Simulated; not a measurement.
Program: an electronic-structure code.

Input file:

```yaml
crystal:
  lattice:
    - [0.0, 4.4453, 4.4453]
    - [4.4453, 0.0, 4.4453]
    - [4.4453, 4.4453, 0.0]
  atoms:
    - { symbol: Mg, position: [-0.0058274, 0.02736714, -0.01072976] }
    - { symbol: O, position: [0.29952676, 0.24298137, 0.24239387] }
    - { symbol: Mg, position: [0.0754946, -0.16686978, 0.51554568] }
    - { symbol: O, position: [0.26900984, 0.22239953, 0.73937538] }
    - { symbol: Mg, position: [-0.06149113, 0.65249194, -0.02945578] }
    - { symbol: O, position: [0.28403378, 0.67452878, 0.25704615] }
    - { symbol: Mg, position: [0.01987329, 0.45890406, 0.49573672] }
    - { symbol: O, position: [0.2623274, 0.74319312, 0.74290409] }
    - { symbol: Mg, position: [0.48921515, 0.02724673, -0.01084799] }
    - { symbol: O, position: [0.71487, 0.24306373, 0.24257801] }
    - { symbol: Mg, position: [0.50751295, -0.01200899, 0.49682954] }
    - { symbol: O, position: [0.74490862, 0.26410468, 0.74608414] }
    - { symbol: Mg, position: [0.50649669, 0.49836325, -0.01142236] }
    - { symbol: O, position: [0.72995257, 0.81113879, 0.22901157] }
    - { symbol: Mg, position: [0.52531819, 0.45903643, 0.49581114] }
    - { symbol: O, position: [0.75121674, 0.74337799, 0.74321103] }
    - { symbol: Si, position: [0.00712855, 0.24273923, 0.24291437] }
basis:
  ecutwfc: 420.0
kpoints:
  mp_grid: { grid: [3, 3, 3] }
hamiltonian:
  xc: pbe
  dispersion: d3bj
  pseudopotentials: { kind: paw, paw: { folder: soft_1 } }
scf:
  occupations: { method: fermi_dirac, width: 0.02 }
  lower_state_search: "off"
  max_iter: 71
neb:
  images: 5
  f_tol: 0.03
  initial_path: idpp
  max_iterations: 8
  final_atoms:
    - { symbol: Mg, position_ang: [-0.00230745, -0.01094287, -0.01924198] }
    - { symbol: O, position_ang: [0.22603006, 0.26015962, 0.22303856] }
    - { symbol: Mg, position_ang: [0.0289275, -0.00714792, 0.51038613] }
    - { symbol: O, position_ang: [0.2255472, 0.25603657, 0.75397216] }
    - { symbol: Mg, position_ang: [-0.02218442, 0.4976976, -0.00076034] }
    - { symbol: O, position_ang: [0.18893436, 0.75859936, 0.25295347] }
    - { symbol: Mg, position_ang: [0.00200455, 0.4739873, 0.48414428] }
    - { symbol: O, position_ang: [0.23298686, 0.71728467, 0.76704994] }
    - { symbol: Mg, position_ang: [0.41772543, -0.00988775, 0.0241757] }
    - { symbol: O, position_ang: [0.71615445, 0.30618277, 0.2397283] }
    - { symbol: Mg, position_ang: [0.57491133, 0.06324205, 0.55658638] }
    - { symbol: O, position_ang: [0.76496685, 0.24383631, 0.74147808] }
    - { symbol: Mg, position_ang: [0.49201782, 0.48242747, -0.01710365] }
    - { symbol: O, position_ang: [0.8426799, 0.7097081, 0.20960679] }
    - { symbol: Mg, position_ang: [0.40996232, 0.52456203, 0.48338226] }
    - { symbol: O, position_ang: [0.73468444, 0.7607554, 0.79259902] }
    - { symbol: Si, position_ang: [0.54216092, -0.14185721, 0.37794513] }
  order_check: true
```

Launched with:

```bash
$ dft run input.yaml --threads 2 --pin off --max-ram 5120MiB --backend cpu --events-out ev --progress --plain --runs-dir out
```

Task: What does the program answer?

Result: The program refused the input.

```
Error: 17 input errors — fix all and re-run
  1. invalid value for `neb.final_atoms`: atom 0 takes position alone, and under basis.gaussian position_ang alone
  2. invalid value for `neb.final_atoms`: atom 1 takes position alone, and under basis.gaussian position_ang alone
  3. invalid value for `neb.final_atoms`: atom 2 takes position alone, and under basis.gaussian position_ang alone
  4. invalid value for `neb.final_atoms`: atom 3 takes position alone, and under basis.gaussian position_ang alone
  5. invalid value for `neb.final_atoms`: atom 4 takes position alone, and under basis.gaussian position_ang alone
  6. invalid value for `neb.final_atoms`: atom 5 takes position alone, and under basis.gaussian position_ang alone
  7. invalid value for `neb.final_atoms`: atom 6 takes position alone, and under basis.gaussian position_ang alone
[...]
 15. invalid value for `neb.final_atoms`: atom 14 takes position alone, and under basis.gaussian position_ang alone
 16. invalid value for `neb.final_atoms`: atom 15 takes position alone, and under basis.gaussian position_ang alone
 17. invalid value for `neb.final_atoms`: atom 16 takes position alone, and under basis.gaussian position_ang alone
```

Run time: the PBE-D3(BJ) path search behind this (17 atoms in its input) lasted 0.03 s of wall time on 2 threads of Arm Neoverse N1. The host was shared, so the time is rough. The program was a development build.
